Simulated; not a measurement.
# SrSn2As2: from bands to localised orbitals

Where do the localised orbitals of SrSn2As2 sit, how far are they spread, and how do the settings change that? Plan: PBE, cation s and anion p, disentangled, 4×4×4; r2SCAN, cation s and anion p, disentangled, 4×4×4 (level, trial orbitals, Wannier mesh).

Method: plane waves, PAW.

1 further run of the same task is left out (it didn't finish).

## 1. The starting structure

The structure is trigonal, space group R-3m (No. 166). Conventional cell: a = 4.226 Å, b = 4.226 Å, c = 26.619 Å, α = 90.00°, β = 90.00°, γ = 120.00°. Sr (site symmetry -3m) has 6 As at 3.13 Å as nearest neighbours. Sn (site symmetry 3m) is surrounded by 3 As at 2.79 Å. As (site symmetry 3m) is surrounded by 3 Sn at 2.79 Å and 3 Sr at 3.13 Å.

As a file:

```cif
data_structure
_symmetry_space_group_name_H-M 'R-3m:H'
_symmetry_Int_Tables_number 166
_cell_length_a 4.2262
_cell_length_b 4.2262
_cell_length_c 26.6190
_cell_angle_alpha 90.000
_cell_angle_beta 90.000
_cell_angle_gamma 120.000
_cell_volume 411.73
loop_
_atom_site_label
_atom_site_type_symbol
_atom_site_symmetry_multiplicity
_atom_site_Wyckoff_symbol
_atom_site_fract_x
_atom_site_fract_y
_atom_site_fract_z
_atom_site_occupancy
Sr1 Sr 3 a 0.00000 0.00000 0.00000 1
Sn1 Sn 6 c 0.33333 0.66667 0.87536 1
As1 As 6 c 0.66667 0.33333 0.74046 1
```

Cell and atoms come from an earlier r2SCAN+rVV10 relaxation. No run includes spin-orbit coupling, which matters for Sn.

## 2. PBE, cation s and anion p, disentangled, 4×4×4

Input file input.yaml:

```yaml
crystal:
  lattice:
    - [2.1130821776, 1.2199885641, 8.8730116124]
    - [-2.1130821776, 1.2199885641, 8.8730116124]
    - [0.0, -2.4399771282, 8.8730116123]
  atoms:
    - { symbol: Sr, position: [0.0, 0.0, 0.0] }
    - { symbol: Sn, position: [0.2086886891, 0.2086886891, 0.2086886891] }
    - { symbol: Sn, position: [0.7913113109, 0.7913113109, 0.7913113109] }
    - { symbol: As, position: [0.4071246535, 0.4071246535, 0.4071246535] }
    - { symbol: As, position: [0.5928753465, 0.5928753465, 0.5928753465] }
kpoints:
  mp_grid: { grid: [6, 6, 6] }
  band_path:
    path:
      - [[0.0, 0.0, 0.0], [0.5, 0.5, 0.5], [0.8207302107454, 0.1792697892546, 0.5]]
      - [[0.5, -0.1792697892546, 0.1792697892546], [0.5, -1.93717143412e-16, -2.061662176551e-16], [0.0, 0.0, 0.0], [0.3396348946273, -0.3396348946273, 9.714862252695e-35]]
      - [[0.6603651053727, 2.408864005467e-17, 0.3396348946273], [0.5, 1.763538765101e-16, 0.5], [0.0, 0.0, 0.0]]
    npoints: 10
hamiltonian:
  xc: pbe
scf:
  occupations: { method: fermi_dirac, width: 0.02 }
  n_extra_bands: 9
output:
  forces: false
  stress: false
  eigenvalues: true
  wannier:
    kmesh: [4, 4, 4]
    projections:
      - { species: Sn, l: s, shell: 5 }
      - { species: Sr, l: s, shell: 5 }
      - { species: As, l: p, shell: 4 }
    minimise: true
    write_hr: true
    conv_tol: 1.0e-08
    max_iter: 3000
    disentanglement: { window: [-0.09, 22.01], frozen_window: [5.41, 10.81] }
```

Started as:

```console
> dft run input.yaml --threads 2 --pin off --max-ram 29491MiB --backend cpu --events-out ev --progress --plain --runs-dir out
```

Log:

```text
basis.fft_grid_basis auto: the FFT boxes are laid along the combinations [[1, 0, -1], [0, 1, -1], [0, 0, 1]] of the cell's own vectors, 4.226, 4.226 and 9.202 Å long. The dense box has 30×30×64 points. Along the cell's own vectors, as sized, it would have 64×64×64, 4.55 times as many. Of the 12 symmetry operations that the crystal satisfies within crystal.symmetry.tolerance (time reversal apart; of a slab, those that keep its plane) the dense box along the cell's own vectors carries 12, and the one as laid loses 8 of those. basis.fft_grid_basis: typed keeps the cell's own vectors: state it where this run's energies or levels are differenced outside the engine with another run's, or held beside a run that keeps those vectors.
scf.n_extra_bands = 9 over 34 filled bands (N_el = 68.0): the run solves 43 bands
Engine: dft, x86_64-unknown-linux-gnu
Pseudopotentials: kind: paw
Pseudopotential: Sr, paw, valence charge 10, recommended cutoff 420 eV (normal), Sr.paw
Pseudopotential: Sn, paw, valence charge 14, recommended cutoff 420 eV (normal), Sn.paw
Pseudopotential: As, paw, valence charge 15, recommended cutoff 420 eV (normal), As.paw
Functional definition: PBE
  parameter kappa = 0.804
  parameter beta = 0.06672455060314922
  exchange = pbe_x(kappa = kappa, mu = beta*pi^2/3)
  correlation = pbe_c(beta = beta)
Crystal: 5 atoms, lattice volume = 137.244 Å³
Basis set: ecut = 420 eV, 2651 PW (Γ), FFT grids on a1−a3, a2−a3, a3
Bands: 43, of which v1, the nominal top of the filled ones, is band 34 counted from 1 (33 counted from 0)
Symmetry: 12 space group operations
Space group: R-3m (ITA 166), of the structure as read, at distance tolerance 5.2e-5 Å
k-points: 32 of 216
Non-local potential: Sr, projectors of the file, l = 0: 3, l = 1: 2, l = 2: 2
Non-local potential: Sn, projectors of the file, l = 0: 2, l = 1: 2, l = 2: 2, l = 3: 2
Non-local potential: As, projectors of the file, l = 0: 2, l = 1: 2, l = 2: 3, l = 3: 1
PAW form: soft (Blöchl's): semilocal exchange-correlation on the pseudo side does not see the compensation charge
PAW one-centre angular grid: Sr, 110 points (default); XC on 64 Gauss nodes
PAW one-centre angular grid: Sn, 590 points (default); XC on 64 Gauss nodes
PAW one-centre angular grid: As, 590 points (default); XC on 64 Gauss nodes
Initial density: superposition of atomic densities (neutral atoms: chi_scale 0, normalization atom), corrected by the library's trained network
Initial wavefunctions: pseudopotential atomic-orbital guess
Functional: x = pbe(κ = 0.804, μ = 0.2195149727645171), c = pbe(β = 0.06672455060314922)
SCF iter   1: F=—  HF=-25307.663802 eV  |F-HF|=—  |Δ(HF+E_count)|=         —  Δρ=1.65e-3  dr2=7.86e-3  ethr=1.77e-3  ⟨swp⟩=8.8  Hψ=6671  notcnv=0  defer=1
preconditioner: auto → Resta (q_TF=auto, 2.427 Å⁻¹)  ε∞=4.1  [insulator: Δε(μ)=0.118 eV  Ē_g=8.113 eV  σ=0.020 eV  W_gap=0.85  n_scr=36 (ndim 8)  ℏωp=14.2 eV  f_vac=0.000  D(μ)=0.11/eV (n_scr^D=0)  ε∞_Penn≈4.1]
SCF iter   2: F=—  HF=-25307.662530 eV  |F-HF|=—  |Δ(HF+E_count)|=   1.27e-3  Δρ=1.02e-3  dr2=4.73e-3  ethr=1.16e-5  ⟨swp⟩=2.7  Hψ=2604  notcnv=0  defer=107
SCF iter   3: F=—  HF=-25307.661904 eV  |F-HF|=—  |Δ(HF+E_count)|=   6.26e-4  Δρ=4.80e-4  dr2=6.26e-4  ethr=6.95e-6  ⟨swp⟩=2.1  Hψ=1637  notcnv=0  defer=107
SCF iter   4: F=—  HF=-25307.661897 eV  |F-HF|=—  |Δ(HF+E_count)|=   7.74e-6  Δρ=1.60e-4  dr2=1.87e-4  ethr=9.21e-7  ⟨swp⟩=2.0  Hψ=1521  notcnv=0  defer=107
SCF iter   5: F=—  HF=-25307.661875 eV  |F-HF|=—  |Δ(HF+E_count)|=   2.11e-5  Δρ=4.09e-5  dr2=3.02e-6  ethr=2.75e-7  ⟨swp⟩=2.0  Hψ=1435  notcnv=0  defer=107
SCF iter   6: F=—  HF=-25307.661875 eV  |F-HF|=—  |Δ(HF+E_count)|=   2.96e-7  Δρ=1.33e-5  dr2=7.12e-7  ethr=4.44e-9  ⟨swp⟩=2.0  Hψ=2328  notcnv=0  defer=107
SCF iter   7: F=-25307.661875 eV  HF=-25307.661875 eV  |F-HF|=1.68e-8  |Δ(HF+E_count)|=   5.34e-8  Δρ=5.68e-6  dr2=9.19e-8  ethr=1.47e-10  ⟨swp⟩=6.5  Hψ=5166  notcnv=0
SCF 1 converged in 7 iterations: F = -25307.661875 eV  dr2 = 9.19e-8
NSCF: frozen V_eff on 73 k-points
NSCF: frozen V_eff on 16 k-points
the Wannier pass solved 16 of the 64 points of its mesh, and has the states at the others by symmetry: states obtained by the crystal's operations at points that were solved too leave a residual of 2.77e-13 eV (read by the count's bands and the next), within 8.33e-6 eV
NSCF: frozen V_eff on 16 k-points
the Wannier pass solved 16 of the 64 points of its mesh, and has the states at the others by symmetry: states obtained by the crystal's operations at points that were solved too leave a residual of 3.04e-13 eV (read by the count's bands and the next), within 8.33e-6 eV
NSCF: frozen V_eff on 16 k-points
the Wannier pass solved 16 of the 64 points of its mesh, and has the states at the others by symmetry: states obtained by the crystal's operations at points that were solved too leave a residual of 4.86e-13 eV (read by the count's bands and the next), within 8.33e-6 eV
SCF converged after 7 iterations
Free energy (F): -25307.661875 eV
Harris-Foulkes:  -25307.661875 eV  (|F-HF|=1.68e-8)
Internal energy: -25307.661648 eV  (E = F + TS)
E sigma→0 (E₀):  -25307.661762 eV
Entropy (-TS):   -0.000227 eV (-0.045 meV/atom)
Fermi energy:    9.939999 eV
--- Per-component energies (eV) ---
  E_band       = -761.640022
  E_kinetic    = 825.803171
  E_local      = -6344.240953  (includes V_loc(G=0)·N_el)
  E_nonlocal   = -1204.548005
  E_hartree    = 3380.013859
  E_xc         = -1098.607856
  E_vxc        = -514.740892  (∫ρ·V_xc dr)
  E_paw        = -14635.740446  (= ΣΔE_a)
  E_vpaw       = -283.928186  (= ΣTr[D̂ρ^β])
  E_aug_tail   = 0.000013  (compensation charges beyond the density's cutoff)
  E_ewald      = -6230.341430
  E_smearing   = -0.000227  (= −TS)
  E_closure    = 0.000000  (closes the sum)
  Σ components = -25307.661875   (vs F -25307.661875, Δ=0.00e0)
--- Band table (eV; the first three rows and the last of 32) ---
  k-point 0: bands = ["-25.9285", "-25.7058", "-25.7058", "-25.7058", "-25.7058", "-25.6793", "-25.6793", "-25.6793", "-25.6793", "-25.6659", "-25.6659", "-12.0488", "-12.0488", "-12.0056", "-12.0056", "-11.9879", "-11.9550", "-11.9550", "-11.9363", "-11.9223", "-11.9223", "-8.0973", "-7.8986", "-7.8986", "-2.5170", "-1.8568", "1.9792", "5.1964", "7.3665", "8.0128", "8.0128", "8.4398", "8.4398", "9.9053", "10.0355", "10.8894", "10.8894", "12.5383", "12.6214", "12.8463", "12.8463", "12.9440", "12.9440"]
  k-point 1: bands = ["-25.9272", "-25.7058", "-25.7056", "-25.7056", "-25.7049", "-25.6794", "-25.6794", "-25.6793", "-25.6783", "-25.6658", "-25.6658", "-12.0467", "-12.0465", "-12.0067", "-11.9990", "-11.9814", "-11.9590", "-11.9576", "-11.9422", "-11.9243", "-11.9212", "-8.0771", "-7.9602", "-7.9109", "-2.2519", "-1.6962", "2.1271", "4.5478", "6.5160", "7.6146", "7.7948", "7.8733", "7.9836", "9.1948", "10.8439", "11.4074", "11.6143", "11.6824", "12.4965", "12.5097", "12.7954", "13.2485", "13.9392"]
  k-point 2: bands = ["-25.9246", "-25.7058", "-25.7053", "-25.7053", "-25.7033", "-25.6795", "-25.6794", "-25.6793", "-25.6760", "-25.6657", "-25.6656", "-12.0425", "-12.0400", "-12.0081", "-11.9841", "-11.9780", "-11.9637", "-11.9623", "-11.9489", "-11.9302", "-11.9205", "-8.0807", "-8.0342", "-7.9353", "-1.5627", "-1.3036", "2.1156", "3.3371", "5.3262", "7.0261", "7.1425", "7.6067", "7.6460", "8.5503", "10.2950", "11.1690", "11.2890", "11.5002", "12.8479", "13.4390", "14.0941", "14.3829", "14.9868"]
  k-point 31: bands = ["-25.9285", "-25.7058", "-25.7058", "-25.7058", "-25.7058", "-25.6794", "-25.6794", "-25.6793", "-25.6793", "-25.6659", "-25.6659", "-12.0488", "-12.0488", "-12.0056", "-12.0056", "-11.9879", "-11.9551", "-11.9551", "-11.9363", "-11.9223", "-11.9223", "-8.0978", "-7.8986", "-7.8986", "-2.2690", "-2.1709", "2.3029", "4.5143", "7.9989", "7.9989", "8.4429", "8.4429", "8.4502", "9.2299", "10.0144", "11.3237", "11.3237", "11.7738", "11.9320", "11.9320", "12.8521", "12.8521", "13.5425"]
Wannier search: line search 1 of at most 3000: gauge-dependent spread (as the search counts it) 66.1044378 Å², largest recent change 1.1e1 Å² and fall left 5.8e1 Å² against conv_tol 1.0e-8 Å², 0 stops escaped
Wannier search: line search 100 of at most 3000: gauge-dependent spread (as the search counts it) 17.6814014 Å², largest recent change 4.6e-4 Å² and fall left 8.2e-3 Å² against conv_tol 1.0e-8 Å², 0 stops escaped
Wannier search: line search 200 of at most 3000: gauge-dependent spread (as the search counts it) 13.6280656 Å², largest recent change 2.3e-3 Å² and fall left 1.6e-2 Å² against conv_tol 1.0e-8 Å², 0 stops escaped
Wannier search: line search 300 of at most 3000: gauge-dependent spread (as the search counts it) 13.5546714 Å², largest recent change 6.4e-4 Å² and fall left 3.8e-3 Å² against conv_tol 1.0e-8 Å², 0 stops escaped
Wannier search: line search 400 of at most 3000: gauge-dependent spread (as the search counts it) 13.5457216 Å², largest recent change 9.4e-6 Å² and fall left 5.2e-5 Å² against conv_tol 1.0e-8 Å², 0 stops escaped
Wannier search: line search 500 of at most 3000: gauge-dependent spread (as the search counts it) 13.5454419 Å², largest recent change 4.0e-7 Å² and fall left 2.5e-6 Å² against conv_tol 1.0e-8 Å², 0 stops escaped
Wannier search: line search 600 of at most 3000: gauge-dependent spread (as the search counts it) 13.5454333 Å², largest recent change 2.6e-8 Å² and fall left 1.4e-7 Å² against conv_tol 1.0e-8 Å², 0 stops escaped
Wannier search: line search 700 of at most 3000: gauge-dependent spread (as the search counts it) 13.5479919 Å², largest recent change 1.4e-4 Å² and fall left 4.1e-3 Å² against conv_tol 1.0e-8 Å², 0 stops escaped
Wannier search: line search 800 of at most 3000: gauge-dependent spread (as the search counts it) 13.5457262 Å², largest recent change 3.4e-5 Å² and fall left 6.2e-4 Å² against conv_tol 1.0e-8 Å², 0 stops escaped
Wannier search: line search 900 of at most 3000: gauge-dependent spread (as the search counts it) 13.5452248 Å², largest recent change 4.4e-6 Å² and fall left 4.1e-5 Å² against conv_tol 1.0e-8 Å², 0 stops escaped
Wannier search: line search 1000 of at most 3000: gauge-dependent spread (as the search counts it) 13.5451949 Å², largest recent change 2.7e-7 Å² and fall left 5.9e-6 Å² against conv_tol 1.0e-8 Å², 0 stops escaped
Wannier search: line search 1100 of at most 3000: gauge-dependent spread (as the search counts it) 13.5451930 Å², largest recent change 7.6e-9 Å² and fall left 1.9e-7 Å² against conv_tol 1.0e-8 Å², 0 stops escaped
WARN: <dir> by an estimate from the overlaps, the levels of the selected subspace lie 0.097 eV from the frozen bands on average, midway between mesh points. Up to 0.02 eV counts as a good interpolation. More projections, another frozen window or a finer output.wannier.kmesh can bring them closer
WARN: <dir> 12 periodic images of 10 elements of H(R) lie 4.88e-4 to 1.95e-3 Å beyond their element's nearest image, near the 9.77e-4 Å window within which an element is shared among its images; whether they share it moves the interpolated H(k) by 5.9e-2 eV (Frobenius norm, root mean square over the Brillouin zone); at the model's own mesh points H(k) does not change
```

Wall time 28 s (2 threads of AMD EPYC 7R13 (Zen 3), shared host); peak memory 0.67 GiB.

The windows are typed on the program's own energy scale, on which the last band filled by count tops at 9.96 eV.

The head of wannier.spreads.toml:

```toml
omega_i_ang2 = 38.03003129073597
omega_d_ang2 = 1.2218231169688658
omega_od_ang2 = 12.332553046516201
omega_total_ang2 = 51.58440745422104
least_projectability = 4.4377805932302705e-11
b_vectors_match_mmn = true
n_iter = 1134
converged = true
rejected_fitted_steps = 18
dis_converged = true
dis_n_iter = 823
dis_n_moved = 0
dis_level_miss = 0.09681977063158496
```

The functions (centres in Å, on-site energies from the top of the filled bands):

| n | x | y | z | spread (Å²) | on-site (eV) | nearest atoms | distance (Å) |
| --- | --- | --- | --- | --- | --- | --- | --- |
| 1 | -0.013 | -0.007 | 4.559 | 5.610 | -3.960 | Sn2 | 1.00 |
| 2 | 0.041 | 0.024 | 22.094 | 5.387 | -3.722 | Sn3 | 1.03 |
| 3 | -4.503 | -2.600 | 3.883 | 14.801 | -0.308 | Sn3 | 0.65 |
| 4 | 0.002 | 0.001 | 10.538 | 3.658 | -2.784 | As4 | 0.30 |
| 5 | -0.218 | -0.126 | 10.865 | 4.874 | -3.237 | As4 | 0.25 |
| 6 | 0.133 | 0.077 | 10.887 | 4.754 | -3.264 | As4 | 0.16 |
| 7 | 0.000 | 0.000 | 16.061 | 3.744 | -2.687 | As5 | 0.28 |
| 8 | 0.013 | 0.007 | 15.628 | 4.379 | -3.283 | As5 | 0.15 |
| 9 | 0.012 | 0.007 | 15.628 | 4.379 | -3.283 | As5 | 0.15 |

The largest hoppings ⟨m, 0|H|n, R⟩, one of each Hermitian pair (moduli):

| m | n | R | distance (Å) | |t| (eV) |
| --- | --- | --- | --- | --- |
| 2 | 4 | 1 0 0 | 3.60 | 0.650 |
| 7 | 1 | 1 0 0 | 3.58 | 0.634 |
| 7 | 1 | 0 0 1 | 3.59 | 0.608 |
| 7 | 1 | 0 1 0 | 3.59 | 0.608 |
| 2 | 4 | 0 1 0 | 3.64 | 0.577 |
| 2 | 4 | 0 0 1 | 3.64 | 0.577 |
| 2 | 5 | 1 0 0 | 3.18 | 0.513 |
| 4 | 3 | 2 0 -1 | 3.19 | 0.511 |

Interpolated bands at the corners of the path, eV from the top of the filled bands (the lowest 1 left out):

| point | e2 | e3 | e4 | e5 | e6 | e7 | e8 | e9 |
| --- | --- | --- | --- | --- | --- | --- | --- | --- |
| Γ | -4.64 | -2.59 | -1.94 | -1.94 | -1.52 | -1.52 | -0.05 | 0.08 |
| T | -5.18 | -1.96 | -1.96 | -1.51 | -1.51 | -1.51 | -0.73 | 0.06 |
| H_2 | -5.97 | -5.08 | -4.41 | -3.70 | -2.83 | -2.39 | -1.98 | 1.95 |
| H_0 | -6.13 | -5.03 | -4.49 | -3.64 | -2.82 | -2.27 | -2.01 | 1.98 |
| L | -4.53 | -3.36 | -3.29 | -3.22 | -2.98 | -2.47 | -1.14 | 0.07 |
| Γ | -4.64 | -2.59 | -1.94 | -1.94 | -1.52 | -1.52 | -0.05 | 0.08 |
| S_0 | -6.18 | -4.89 | -4.67 | -3.70 | -2.80 | -2.25 | -1.98 | 1.92 |
| S_2 | -6.10 | -5.09 | -4.42 | -3.69 | -2.81 | -2.31 | -2.02 | 1.90 |
| F | -4.57 | -3.03 | -2.95 | -2.74 | -2.57 | -2.01 | 0.51 | 0.61 |
| Γ | -4.64 | -2.59 | -1.94 | -1.94 | -1.52 | -1.52 | -0.05 | 0.08 |

Along the path each interpolated band stays within 1.37, 1.59, 0.69, 0.17, 0.43, 0.28, 0.31, 1.20, 0.97 eV of the nearest computed level, from the lowest band up; bands outside the frozen window needn't match, and between the mesh's points a coarse mesh lets the others stray too.

Misses of an eV or more mean that the model does not follow those bands.

The least projectability is 0.00: some state is hardly reached by the trial orbitals.

(Part 1 of 2 ends here.)
